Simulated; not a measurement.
# Rb2W3SeO12: structure and electronic properties, part 2 of 2

Aim: for Rb2W3SeO12, relax cell and atoms.

DFT PBE, scalar-relativistic, plane waves, PAW. The steps go on from the part before.

### Step 3. The relaxation

Input file input.yaml:

```yaml
crystal:
  lattice:
    - [7.263843962, 0.0, 0.0]
    - [-3.631921981, 6.2906734002, 0.0]
    - [0.0, 0.0, 12.15947548]
  atoms:
    - { symbol: Rb, position: [0.33333333, 0.66666667, 0.05159393] }
    - { symbol: Rb, position: [0.66666667, 0.33333333, 0.55159393] }
    - { symbol: Rb, position: [0.33333333, 0.66666667, 0.4298787] }
    - { symbol: Rb, position: [0.66666667, 0.33333333, 0.9298787] }
    - { symbol: W, position: [0.814758, 0.15405808, 0.26306714] }
    - { symbol: W, position: [0.33930008, 0.185242, 0.26306714] }
    - { symbol: W, position: [0.185242, 0.84594192, 0.76306714] }
    - { symbol: W, position: [0.84594192, 0.66069992, 0.26306714] }
    - { symbol: W, position: [0.66069992, 0.814758, 0.76306714] }
    - { symbol: W, position: [0.15405808, 0.33930008, 0.76306714] }
    - { symbol: Se, position: [0.0, 0.0, 0.49512874] }
    - { symbol: Se, position: [0.0, 0.0, 0.99512874] }
    - { symbol: O, position: [0.87537246, 0.12272773, 0.43457884] }
    - { symbol: O, position: [0.24735527, 0.12462754, 0.43457884] }
    - { symbol: O, position: [0.12462754, 0.87727227, 0.93457884] }
    - { symbol: O, position: [0.87727227, 0.75264473, 0.43457884] }
    - { symbol: O, position: [0.75264473, 0.87537246, 0.93457884] }
    - { symbol: O, position: [0.12272773, 0.24735527, 0.93457884] }
    - { symbol: O, position: [0.5404342, 0.08816867, 0.3087656] }
    - { symbol: O, position: [0.54773447, 0.4595658, 0.3087656] }
    - { symbol: O, position: [0.4595658, 0.91183133, 0.8087656] }
    - { symbol: O, position: [0.91183133, 0.45226553, 0.3087656] }
    - { symbol: O, position: [0.45226553, 0.5404342, 0.8087656] }
    - { symbol: O, position: [0.08816867, 0.54773447, 0.8087656] }
    - { symbol: O, position: [0.7937349, 0.19703251, 0.12418573] }
    - { symbol: O, position: [0.40329761, 0.2062651, 0.12418573] }
    - { symbol: O, position: [0.2062651, 0.80296749, 0.62418573] }
    - { symbol: O, position: [0.80296749, 0.59670239, 0.12418573] }
    - { symbol: O, position: [0.59670239, 0.7937349, 0.62418573] }
    - { symbol: O, position: [0.19703251, 0.40329761, 0.62418573] }
    - { symbol: O, position: [0.1212452, 0.24968271, 0.25183624] }
    - { symbol: O, position: [0.12843751, 0.8787548, 0.25183624] }
    - { symbol: O, position: [0.8787548, 0.75031729, 0.75183624] }
    - { symbol: O, position: [0.75031729, 0.87156249, 0.25183624] }
    - { symbol: O, position: [0.87156249, 0.1212452, 0.75183624] }
    - { symbol: O, position: [0.24968271, 0.12843751, 0.75183624] }
basis:
  ecutwfc: 420
kpoints:
  mp_grid: { grid: [6, 6, 2] }
hamiltonian:
  xc: pbe
scf:
  occupations: { method: gaussian, width: 0.02 }
output:
  forces: true
  stress: true
  eigenvalues: true
relax:
  adjacent_minimum: "off"
  f_tol: 0.005
  max_steps: 80
  cell: { stress_tol: 0.05 }
```

On the command line:

```bash
> dft run input.yaml --threads 8 --pin off --max-ram 22528MiB --backend cpu --events-out ev --progress --plain --runs-dir out
```

The program printed:

```text
Warning: RAYON_NUM_THREADS=8 ignored (pool sized by the plan → 8); use --threads N
Engine: dft, aarch64-unknown-linux-gnu
Pseudopotentials: kind: paw
Pseudopotential: Rb, paw, valence charge 9, recommended cutoff 420 eV (normal), Rb.paw
Pseudopotential: W, paw, valence charge 14, recommended cutoff 420 eV (normal), W.paw
Pseudopotential: Se, paw, valence charge 16, recommended cutoff 420 eV (normal), Se.paw
Pseudopotential: O, paw, valence charge 6, recommended cutoff 420 eV (normal), O.paw
Functional definition: PBE
  parameter kappa = 0.804
  parameter beta = 0.06672455060314922
  exchange = pbe_x(kappa = kappa, mu = beta*pi^2/3)
  correlation = pbe_c(beta = beta)
Crystal: 36 atoms, lattice volume = 555.621 Å³
Basis set: ecut = 420 eV, 10853 PW (Γ), exchange–correlation on 100×100×180 points (8 copies of the dense FFT grid, shifted against one another)
Bands: 184, of which v1, the nominal top of the filled ones, is band 148 counted from 1 (147 counted from 0)
Symmetry: 6 space group operations
Space group: P63 (ITA 173), of the structure as read, at distance tolerance 8.2e-5 Å
k-points: 16 of 72
Non-local potential: Rb, projectors of the file, l = 0: 3, l = 1: 2, l = 2: 2
Non-local potential: W, projectors of the file, l = 0: 3, l = 1: 2, l = 2: 2, l = 3: 1
Non-local potential: Se, projectors of the file, l = 0: 2, l = 1: 2, l = 2: 3, l = 3: 1
Non-local potential: O, projectors of the file, l = 0: 2, l = 1: 2, l = 2: 1
PAW form: soft (Blöchl's): semilocal exchange-correlation on the pseudo side does not see the compensation charge
PAW one-centre angular grid: Rb, 110 points (default); XC on 64 Gauss nodes
PAW one-centre angular grid: W, 590 points (default); XC on 64 Gauss nodes
PAW one-centre angular grid: Se, 590 points (default); XC on 64 Gauss nodes
PAW one-centre angular grid: O, 110 points (default); XC on 64 Gauss nodes
Initial density: superposition of atomic densities (neutral atoms: chi_scale 0, normalization atom), corrected by the library's trained network
Initial wavefunctions: pseudopotential atomic-orbital guess
Functional: x = pbe(κ = 0.804, μ = 0.2195149727645171), c = pbe(β = 0.06672455060314922)
SCF iter   1: F=—  HF=-99946.963403 eV  |F-HF|=—  |Δ(HF+E_count)|=         —  Δρ=3.89e-3  dr2=1.27e-1  ethr=1.77e-3  ⟨swp⟩=6.0  Hψ=12286  notcnv=0  defer=44
preconditioner: auto → Resta (q_TF=auto, 2.456 Å⁻¹)  ε∞=4.4  [insulator: Δε(μ)=2.844 eV  Ē_g=12.908 eV  σ=0.020 eV  W_gap=1.00  n_scr=134 (ndim 8)  ℏωp=23.8 eV  f_vac=0.136  D(μ)=0.00/eV (n_scr^D=0)  ε∞_Penn≈4.4]
SCF iter   2: F=—  HF=-99946.942000 eV  |F-HF|=—  |Δ(HF+E_count)|=   2.14e-2  Δρ=2.13e-3  dr2=2.77e-2  ethr=4.29e-5  ⟨swp⟩=2.0  Hψ=4395  notcnv=0  defer=504
SCF iter   3: F=—  HF=-99946.938493 eV  |F-HF|=—  |Δ(HF+E_count)|=   3.51e-3  Δρ=1.00e-3  dr2=1.13e-2  ethr=9.36e-6  ⟨swp⟩=2.0  Hψ=4256  notcnv=0  defer=504
SCF iter   4: F=—  HF=-99946.936926 eV  |F-HF|=—  |Δ(HF+E_count)|=   1.57e-3  Δρ=6.41e-4  dr2=2.97e-3  ethr=3.82e-6  ⟨swp⟩=2.0  Hψ=3924  notcnv=0  defer=504
SCF iter   5: F=—  HF=-99946.936620 eV  |F-HF|=—  |Δ(HF+E_count)|=   3.06e-4  Δρ=2.87e-4  dr2=5.77e-4  ethr=1.00e-6  ⟨swp⟩=2.0  Hψ=3926  notcnv=0  defer=504
SCF iter   6: F=—  HF=-99946.936648 eV  |F-HF|=—  |Δ(HF+E_count)|=   2.83e-5  Δρ=1.14e-4  dr2=1.05e-4  ethr=1.95e-7  ⟨swp⟩=2.0  Hψ=3784  notcnv=0  defer=504
SCF iter   7: F=—  HF=-99946.936661 eV  |F-HF|=—  |Δ(HF+E_count)|=   1.27e-5  Δρ=5.02e-5  dr2=2.07e-5  ethr=3.53e-8  ⟨swp⟩=2.0  Hψ=4399  notcnv=0  defer=504
SCF iter   8: F=—  HF=-99946.935907 eV  |F-HF|=—  |Δ(HF+E_count)|=   7.54e-4  Δρ=2.12e-5  dr2=3.28e-6  ethr=7.01e-9  ⟨swp⟩=2.0  Hψ=4218  notcnv=0  defer=504
SCF iter   9: F=—  HF=-99946.935908 eV  |F-HF|=—  |Δ(HF+E_count)|=   1.01e-6  Δρ=8.38e-6  dr2=4.49e-7  ethr=1.11e-9  ⟨swp⟩=2.0  Hψ=4712  notcnv=0  defer=504
SCF iter  10: F=—  HF=-99946.935908 eV  |F-HF|=—  |Δ(HF+E_count)|=   2.70e-7  Δρ=6.43e-6  dr2=2.36e-7  ethr=3.38e-11  ⟨swp⟩=12.8  Hψ=15935  notcnv=0
SCF iter  11: F=-99946.935908 eV  HF=-99946.935908 eV  |F-HF|=1.81e-8  |Δ(HF+E_count)|=   2.94e-9  Δρ=2.74e-6  dr2=4.40e-8  ethr=3.38e-11  ⟨swp⟩=3.4  Hψ=10083  notcnv=0
SCF 1 converged in 11 iterations: F = -99946.935908 eV  dr2 = 4.40e-8
relax step   1: F+E_penalty+E_count = -99946.93590837 eV  Δ(F+E_penalty+E_count) = +0.000e0 eV  max|allowed force component| = 4.428e-1 eV/Å  Δτ_max = 0.0000 Å  P = +3.200 GPa  Ω = 555.621 Å³  (11 SCF iters, dr2 threshold 1.00e-7 eV, accepted)
[... from here on, the SCF cycles and remarks between the steps are left out, and one step in 2 is shown ...]
relax step   2: F+E_penalty+E_count = -99946.94212081 eV  Δ(F+E_penalty+E_count) = -6.212e-3 eV  max|allowed force component| = 3.446e-1 eV/Å  Δτ_max = 0.1205 Å  P = -0.310 GPa  Ω = 593.395 Å³  energy of the carried Pulay correction = -1.179e-1 eV  (9 SCF iters, dr2 threshold 3.60e-6 eV, accepted)
relax step   4: F+E_penalty+E_count = -99947.06018020 eV  Δ(F+E_penalty+E_count) = -1.119e-2 eV  max|allowed force component| = 1.231e-1 eV/Å  Δτ_max = 0.0078 Å  P = +0.088 GPa  Ω = 579.950 Å³  energy of the carried Pulay correction = -7.681e-2 eV  (6 SCF iters, dr2 threshold 2.79e-6 eV, accepted)
relax step   6: F+E_penalty+E_count = -99947.06351267 eV  Δ(F+E_penalty+E_count) = -3.332e-3 eV  max|allowed force component| = 5.648e-2 eV/Å  Δτ_max = 0.0143 Å  P = -0.012 GPa  Ω = 581.301 Å³  energy of the carried Pulay correction = -8.098e-2 eV  (12 SCF iters, accepted)
relax step   8: F+E_penalty+E_count = -99947.06431206 eV  Δ(F+E_penalty+E_count) = -1.967e-3 eV  max|allowed force component| = 5.059e-2 eV/Å  Δτ_max = 0.0067 Å  P = -0.012 GPa  Ω = 581.752 Å³  energy of the carried Pulay correction = -8.237e-2 eV  (6 SCF iters, dr2 threshold 1.29e-6 eV, accepted)
relax step  10: F+E_penalty+E_count = -99947.06600096 eV  Δ(F+E_penalty+E_count) = -5.146e-4 eV  max|allowed force component| = 9.764e-3 eV/Å  Δτ_max = 0.0021 Å  P = +0.029 GPa  Ω = 581.405 Å³  energy of the carried Pulay correction = -8.130e-2 eV  (8 SCF iters, dr2 threshold 6.34e-9 eV, accepted)
relax step  12: F+E_penalty+E_count = -99947.06586757 eV  Δ(F+E_penalty+E_count) = -9.874e-5 eV  max|allowed force component| = 3.729e-3 eV/Å  Δτ_max = 0.0015 Å  P = +0.001 GPa  Ω = 581.472 Å³  energy of the carried Pulay correction = -8.151e-2 eV  (8 SCF iters, dr2 threshold 3.16e-9 eV, accepted)
relax step  14: F+E_penalty+E_count = -99947.17036498 eV  Δ(F+E_penalty+E_count) = +1.045e-2 eV  max|allowed force component| = 4.530e-2 eV/Å  Δτ_max = 0.0217 Å  P = -0.029 GPa  Ω = 587.696 Å³  energy of the carried Pulay correction = -2.024e-2 eV  (8 SCF iters, dr2 threshold 6.26e-7 eV, accepted)
relax step  16: F+E_penalty+E_count = -99947.16846698 eV  Δ(F+E_penalty+E_count) = +3.810e-4 eV  max|allowed force component| = 4.602e-3 eV/Å  Δτ_max = 0.0019 Å  P = -0.006 GPa  Ω = 588.627 Å³  energy of the carried Pulay correction = -2.350e-2 eV  (7 SCF iters, dr2 threshold 5.73e-8 eV, accepted)
relax step  18: F+E_penalty+E_count = -99947.19082654 eV  Δ(F+E_penalty+E_count) = +3.078e-3 eV  max|allowed force component| = 4.289e-3 eV/Å  Δτ_max = 0.0047 Å  P = +0.017 GPa  Ω = 589.718 Å³  energy of the carried Pulay correction = -3.477e-3 eV  (8 SCF iters, dr2 threshold 1.60e-8 eV, accepted)
relax step  19: F+E_penalty+E_count = -99947.19427067 eV  Δ(F+E_penalty+E_count) = -3.444e-3 eV  max|allowed force component| = 4.288e-3 eV/Å  Δτ_max = 0.0000 Å  P = +0.019 GPa  Ω = 589.718 Å³  stress off target by 3.10e-2 GPa  SCF on the basis re-selected at this cell (its energy is not comparable with the rows above)  (6 SCF iters)
[... 1 line left out ...]
SCF converged after 6 iterations
Free energy (F): -99947.194271 eV
Harris-Foulkes:  -99947.194271 eV  (|F-HF|=8.73e-10)
Internal energy: -99947.194271 eV  (E = F + TS)
E sigma→0 (E₀):  -99947.194271 eV
Fermi energy:    6.460264 eV
--- Per-component energies (eV) ---
  E_band       = -3396.192986
  E_kinetic    = 7866.222127
  E_local      = -30817.019614  (includes V_loc(G=0)·N_el)
  E_nonlocal   = 655.295932
  E_hartree    = 12316.098135
  E_xc         = -4085.250811
  E_vxc        = -4410.669820  (∫ρ·V_xc dr)
  E_paw        = -69463.837981  (= ΣΔE_a)
  E_vpaw       = -1322.274121  (= ΣTr[D̂ρ^β])
  E_aug_tail   = 0.056752  (compensation charges beyond the density's cutoff)
  E_ewald      = -16418.758812
  E_smearing   = -0.000000  (= −TS)
  E_closure    = -0.000000  (closes the sum)
  Σ components = -99947.194271   (vs F -99947.194271, Δ=0.00e0)
--- Forces (eV/Å), atoms counted from 1 ---
  atom   1  Rb    -0.00000000     0.00000000     0.00001960
  atom   2  Rb     0.00000000    -0.00000000     0.00001960
  atom   3  Rb    -0.00000000     0.00000000    -0.00044681
  atom   4  Rb     0.00000000    -0.00000000    -0.00044681
  atom   5  W     -0.00339489     0.00269515     0.00013467
  atom   6  W      0.00403152     0.00159249     0.00013467
  atom   7  W      0.00339489    -0.00269515     0.00013467
  atom   8  W     -0.00063663    -0.00428764     0.00013467
  atom   9  W     -0.00403152    -0.00159249     0.00013467
  atom  10  W      0.00063663     0.00428764     0.00013467
  atom  11  Se     0.00000000     0.00000000     0.00126092
  atom  12  Se     0.00000000    -0.00000000     0.00126092
  atom  13  O      0.00100715    -0.00055471     0.00130296
  atom  14  O     -0.00098397    -0.00059486     0.00130296
  atom  15  O     -0.00100715     0.00055471     0.00130296
  atom  16  O     -0.00002318     0.00114957     0.00130296
  atom  17  O      0.00098397     0.00059486     0.00130296
  atom  18  O      0.00002318    -0.00114957     0.00130296
  atom  19  O      0.00022224    -0.00129081     0.00043169
  atom  20  O     -0.00122899     0.00045294     0.00043169
  atom  21  O     -0.00022224     0.00129081     0.00043169
  atom  22  O      0.00100676     0.00083787     0.00043169
  atom  23  O      0.00122899    -0.00045294     0.00043169
  atom  24  O     -0.00100676    -0.00083787     0.00043169
  atom  25  O      0.00107483    -0.00107818    -0.00138323
  atom  26  O     -0.00147114    -0.00039174    -0.00138323
  atom  27  O     -0.00107483     0.00107818    -0.00138323
  atom  28  O      0.00039631     0.00146991    -0.00138323
  atom  29  O      0.00147114     0.00039174    -0.00138323
  atom  30  O     -0.00039631    -0.00146991    -0.00138323
  atom  31  O     -0.00111103     0.00002483    -0.00076361
  atom  32  O      0.00057702     0.00094976    -0.00076361
  atom  33  O      0.00111103    -0.00002483    -0.00076361
  atom  34  O      0.00053401    -0.00097459    -0.00076361
  atom  35  O     -0.00057702    -0.00094976    -0.00076361
  atom  36  O     -0.00053401     0.00097459    -0.00076361
  max |Σ_I F_I| component: 2.35e-6 eV/Å
--- Stress (GPa, compression-positive) ---
        0.013545      -0.000000       0.000000
        0.000000       0.013545      -0.000000
        0.000000      -0.000000       0.031022
  P = ⅓ Tr σ = 0.0194 GPa (0.194 kbar)
--- Band table (eV; the first three rows and the last of 16) ---
[... 4 lines left out ...]
--- Relaxed structure (16 steps of the walk, 15 accepted, 3 SCFs on fresh bases) ---
  F+E_penalty+E_count = -99947.19427067 eV   max|allowed force component| = 4.288e-3 eV/Å   (the final SCF, on the basis selected at the relaxed cell)
  cell:  # Å, volume = 589.7180 Å³
    - [7.316493790086068, -3.028312486625556e-19, -1.1344610013874203e-33]
    - [-3.658246895043034, 6.336269488845624, 1.1198710270210947e-33]
    - [-1.8990565878852427e-33, 1.068219330685449e-33, 12.720604551114423]
  atoms:
    - { symbol: Rb, position: [0.3333333333333334, 0.6666666666666669, 0.04557244863054095] }
    - { symbol: Rb, position: [0.6666666666666667, 0.3333333333333334, 0.5455724486305409] }
    - { symbol: Rb, position: [0.3333333333333334, 0.6666666666666669, 0.4392059011206486] }
    - { symbol: Rb, position: [0.6666666666666667, 0.3333333333333334, 0.9392059011206488] }
    - { symbol: W, position: [0.8100167089197915, 0.14889281754705494, 0.2631270035559862] }
    - { symbol: W, position: [0.3388761086272634, 0.18998329108020853, 0.2631270035559862] }
    - { symbol: W, position: [0.18998329108020862, 0.8511071824529454, 0.7631270035559863] }
    - { symbol: W, position: [0.8511071824529453, 0.6611238913727367, 0.2631270035559862] }
    - { symbol: W, position: [0.6611238913727369, 0.8100167089197917, 0.7631270035559863] }
    - { symbol: W, position: [0.14889281754705488, 0.3388761086272634, 0.7631270035559863] }
    - { symbol: Se, position: [2.2643662491190305e-20, 1.2118410924080595e-20, 0.48755142665614054] }
    - { symbol: Se, position: [2.264366249115391e-20, 1.2118410924072574e-20, 0.9875514266561405] }
    - { symbol: O, position: [0.8718910437545466, 0.12150961420523487, 0.43063137056194795] }
    - { symbol: O, position: [0.24961857045068805, 0.1281089562454532, 0.43063137056194795] }
    - { symbol: O, position: [0.12810895624545338, 0.8784903857947655, 0.9306313705619482] }
    - { symbol: O, position: [0.878490385794765, 0.7503814295493122, 0.43063137056194795] }
    - { symbol: O, position: [0.7503814295493121, 0.8718910437545471, 0.9306313705619482] }
    - { symbol: O, position: [0.12150961420523484, 0.24961857045068803, 0.9306313705619482] }
    - { symbol: O, position: [0.5395891657247599, 0.08832167078699894, 0.3058825450777536] }
    - { symbol: O, position: [0.5487325050622388, 0.46041083427524016, 0.3058825450777536] }
    - { symbol: O, position: [0.46041083427524004, 0.9116783292130012, 0.8058825450777536] }
    - { symbol: O, position: [0.9116783292130012, 0.4512674949377613, 0.3058825450777536] }
    - { symbol: O, position: [0.45126749493776114, 0.53958916572476, 0.8058825450777536] }
    - { symbol: O, position: [0.08832167078699901, 0.5487325050622389, 0.8058825450777536] }
    - { symbol: O, position: [0.792542286177259, 0.1918080280572311, 0.12981691566494624] }
    - { symbol: O, position: [0.39926574187997205, 0.20745771382274103, 0.12981691566494624] }
    - { symbol: O, position: [0.20745771382274128, 0.8081919719427693, 0.6298169156649464] }
    - { symbol: O, position: [0.808191971942769, 0.6007342581200282, 0.12981691566494624] }
    - { symbol: O, position: [0.6007342581200279, 0.7925422861772591, 0.6298169156649464] }
    - { symbol: O, position: [0.19180802805723102, 0.399265741879972, 0.6298169156649464] }
    - { symbol: O, position: [0.11926380069501462, 0.2477447107491318, 0.254399579670256] }
    - { symbol: O, position: [0.12848091005411738, 0.8807361993049859, 0.254399579670256] }
    - { symbol: O, position: [0.8807361993049851, 0.7522552892508682, 0.754399579670256] }
    - { symbol: O, position: [0.7522552892508685, 0.871519089945883, 0.254399579670256] }
    - { symbol: O, position: [0.8715190899458828, 0.11926380069501459, 0.754399579670256] }
    - { symbol: O, position: [0.2477447107491318, 0.1284809100541172, 0.754399579670256] }
```

Run time: 10 min. Hardware: 8 threads of Arm Neoverse V2, shared host; peak memory 4.5 GiB.

Step by step:

```
step  E - E(step 1) (eV/cell)  largest force component (eV/Å)  pressure (GPa)  volume (Å³)
   1                   0.0000                          0.4428            3.20       555.62
   2                  -0.0062                          0.3446           -0.31       593.39
   3                  -0.1131                          0.2113            0.13       581.06
   4                  -0.1243                          0.1231            0.09       579.95
   5                  -0.1162                          0.1519            0.17       581.39
   6                  -0.1276                          0.0565           -0.01       581.30
   7                  -0.1264                          0.1435           -0.04       581.78
   8                  -0.1284                          0.0506           -0.01       581.75
   9                  -0.1296                          0.0101           -0.02       581.52
  10                  -0.1301                          0.0098            0.03       581.40
  11                  -0.1299                          0.0071           -0.01       581.50
  12                  -0.1300                          0.0037            0.00       581.47
  13                  -0.2449                          0.0039            0.32       581.47
  14                  -0.2345                          0.0453           -0.03       587.70
  15                  -0.2329                          0.0303            0.00       588.47
  16                  -0.2326                          0.0046           -0.01       588.63
  17                  -0.2580                          0.0048            0.03       588.63
  18                  -0.2549                          0.0043            0.02       589.72
  19                  -0.2584                          0.0043            0.02       589.72
```

Step 1 is the start. Steps 13, 17, 19 each repeat the geometry before them on a plane-wave basis chosen anew, so the energy can jump there without any move. Step 5 was tried and not accepted. The walk judges its steps with a correction for the finite basis (Pulay term) that this column leaves out, so accepted steps can climb here and lower ones be refused.

|  | before | after | change |
| --- | --- | --- | --- |
| a (Å) | 7.264 | 7.316 | +0.7 % |
| b (Å) | 7.264 | 7.316 | +0.7 % |
| c (Å) | 12.159 | 12.721 | +4.6 % |
| volume (Å³/atom) | 15.43 | 16.38 | +6.1 % |
| shortest distance (Å) | 1.721 | 1.740 | +1.1 % |
| space group (0.01 Å) | P6_3 | P6_3 | same |

The run keeps the 6 symmetry operations of the start, so it could not have lowered the symmetry.

### Step 4. Results

What follows sums up all 2 parts. Changes of volume or cell count from the first structure of part 1.

| quantity | value |
| --- | --- |
| relaxed cell | a = 7.316 Å, b = 7.316 Å, c = 12.721 Å, α = 90.00°, β = 90.00°, γ = 120.00° |
| space group (0.01 Å) | P6_3 (No. 173) |
| volume | 16.38 Å³/atom |
| formation energy (elements from runs with the same settings, not shown) | -1.98 eV/atom |

In words: The cell grew by 6.1 % in volume on relaxing. The shape changed too: the edges of the input's cell moved by +0.7, +0.7, +4.6 %. Against the measured lattice constant a of Rb2W3SeO12, 7.238 Å (293 K; “Structural characterization of quaternary selenites of tungsten(VI), A 2W3SeO12 (A = NH4, Cs, Rb, K or Tl)”, 2021, pmc:8025859), the calculated 7.316 Å is off by +1.1 %. Against the measured lattice constant c of Rb2W3SeO12, 12.1115 Å (293 K; “Structural characterization of quaternary selenites of tungsten(VI), A 2W3SeO12 (A = NH4, Cs, Rb, K or Tl)”, 2021, pmc:8025859), the calculated 12.721 Å is off by +5.0 %. So large a difference can come from the functional (as between layers that it hardly binds), but also from another choice of axes, another phase or a misread value. That is the cell relaxed with PBE, without thermal expansion or zero-point motion. This level has no dispersion term, which layered crystals need along their stacking axis. Spin-orbit coupling is left out, which matters for the bands of W.
